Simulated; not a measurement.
# YB2Mo (Amm2): test of the smearing width in Python

Wanted for YB2Mo (Amm2): a test of the smearing width.

All numbers are computed with an electronic-structure code through its Python package. Level of theory: DFT PBEsol, plane waves, PAW.

### Step 1. The structure

It takes space group Amm2 (No. 38, orthorhombic). The conventional cell has a = 3.142 Å, b = 3.345 Å, c = 10.224 Å, α = 90.00°, β = 90.00°, γ = 90.00°. Y (site symmetry mm2) has 7 B at 2.67 to 2.90 Å as nearest neighbours. B (site symmetry mm2) has 2 B at 1.78 Å and 2 Mo at 2.23 Å as nearest neighbours. Around B (site symmetry mm2) lie 2 B at 1.78 Å and 4 Mo at 2.38 Å. Mo (site symmetry mm2) is surrounded by 6 B at 2.23 to 2.38 Å.

The script holds or builds the structure itself.

### Step 2. Script

yb2mo_smear.py

```python
import dft as az
import matplotlib.pyplot as plt
import numpy as np

vectors = np.array([
    [3.142186, 0.0, 0.0],
    [0.0, 1.672676, 5.111917],
    [0.0, -1.672676, 5.111917],
])
xtal = (
    az.Lattice.of(vectors)
    .atom('Y', (0.0, 0.157188, 0.157188))
    .atom('B', (0.5, 0.523304, 0.523304))
    .atom('B', (0.0, 0.440745, 0.440745))
    .atom('Mo', (0.5, 0.878763, 0.878763))
)

setup = (
    xtal.calculation()
    .functional('pbesol')
    .kpoints(7, 7, 7, center='gamma')
)

rows = []
for value in [0.5, 0.3, 0.2, 0.1]:
    data = setup.occupations('cold', width=value).run().report
    rows.append((value, data['free_energy_ev'] / len(data['lattice']['sites']), data['n_iterations'], data['n_kpoints']))

print('  width (eV)   F/atom (eV)    iterations      k-points')
for row in rows:
    print(f'{str(row[0]):>12s}  {row[1]:12.5f}  {row[2]:12d}  {row[3]:12d}')

for row in rows[:-1]:
    shift = 1000 * (row[1] - rows[-1][1])
    print(f'{row[0]}: {shift:+.2f} meV/atom' + ('  (within 2 meV)' if abs(shift) < 2 else ''))
plt.figure(figsize=(4.5, 3))
plt.plot([str(row[0]) for row in rows], [1000 * (row[1] - rows[-1][1]) for row in rows], 'o-')
plt.xlabel('width (eV)')
plt.ylabel('F - F(last) (meV/atom)')
plt.tight_layout()
plt.savefig('smear.png', dpi=100)
```

### Step 3. The calls as engine input

The package turns the script's settings into the engine's input (first run):

```yaml
crystal:
  lattice:
    - [3.142186, 0.0, 0.0]
    - [0.0, 1.672676, 5.111917]
    - [0.0, -1.672676, 5.111917]
  atoms:
    - { symbol: "Y", position: [0.0, 0.157188, 0.157188] }
    - { symbol: B, position: [0.5, 0.523304, 0.523304] }
    - { symbol: B, position: [0.0, 0.440745, 0.440745] }
    - { symbol: Mo, position: [0.5, 0.878763, 0.878763] }
kpoints:
  mp_grid:
    grid: [7, 7, 7]
    shift: [0.0, 0.0, 0.0]
hamiltonian:
  xc: pbesol
scf:
  occupations:
    method: cold
    width: 0.5
```

### Step 4. The run

The run is started by

```
$ python yb2mo_smear.py
```

What it wrote:

```text
DeckWarning: basis.ecutwfc = 420 eV, auto-derived from the records' recommended cutoffs: set by Y (normal level)
  width (eV)   F/atom (eV)    iterations      k-points
         0.5   -2249.87493             6            64
         0.3   -2249.88002             6            64
         0.2   -2249.88156             6            64
         0.1   -2249.88227             6            64
0.5: +7.34 meV/atom
0.3: +2.26 meV/atom
0.2: +0.71 meV/atom  (within 2 meV)
```

(Warnings from the package without file and line.)

It took 16 s on 1 thread of Arm Neoverse V2, shared host; peak memory 0.48 GiB.

### Step 5. Inputs of later runs

The engine's inputs for the other runs:

Run 2, against run 1:

```diff
@@ -20 +20 @@
-    width: 0.5
+    width: 0.3
```

Run 3, against run 1:

```diff
@@ -20 +20 @@
-    width: 0.5
+    width: 0.2
```

Run 4, against run 1:

```diff
@@ -20 +20 @@
-    width: 0.5
+    width: 0.1
```

### Step 6. The runs side by side

The 4 runs, in the order started:

| run | width (eV) | energy from run 4 (meV/atom) | the same at zero width (meV/atom) | SCF cycles | CPU time (s) |
| --- | --- | --- | --- | --- | --- |
| 1 | 0.5 | 7.34 | 2.93 | 6 | 3.8 |
| 2 | 0.3 | 2.26 | 0.45 | 6 | 3.6 |
| 3 | 0.2 | 0.71 | 0.09 | 6 | 3.7 |
| 4 | 0.1 | 0.00 | 0.00 | 6 | 3.7 |

Energies are free energies F = E - TS of the smeared occupations. 

### Step 7. Summary of results

| quantity | value |
| --- | --- |
| runs compared | 4 |
| last run but one, from the last | +0.71 meV/atom |
| within 5 meV/atom of the last run from | 0.3 |

In words: Going from 0.1 to 0.5 eV changes F by +7.3 meV an atom. This scheme is built to cancel the term in the square of the width, so the shifts stay small and are partly the mesh's error. Notes:
- For a metal this k-point mesh is coarse: on a finer one energies can move by several to tens of meV an atom and pressures by half a GPa or more, differences at one mesh by less.
- The narrowest width needs the finest mesh, so the last row is no converged reference.
- The structure comes from a database of computed cells and needn't be a stable or known phase.
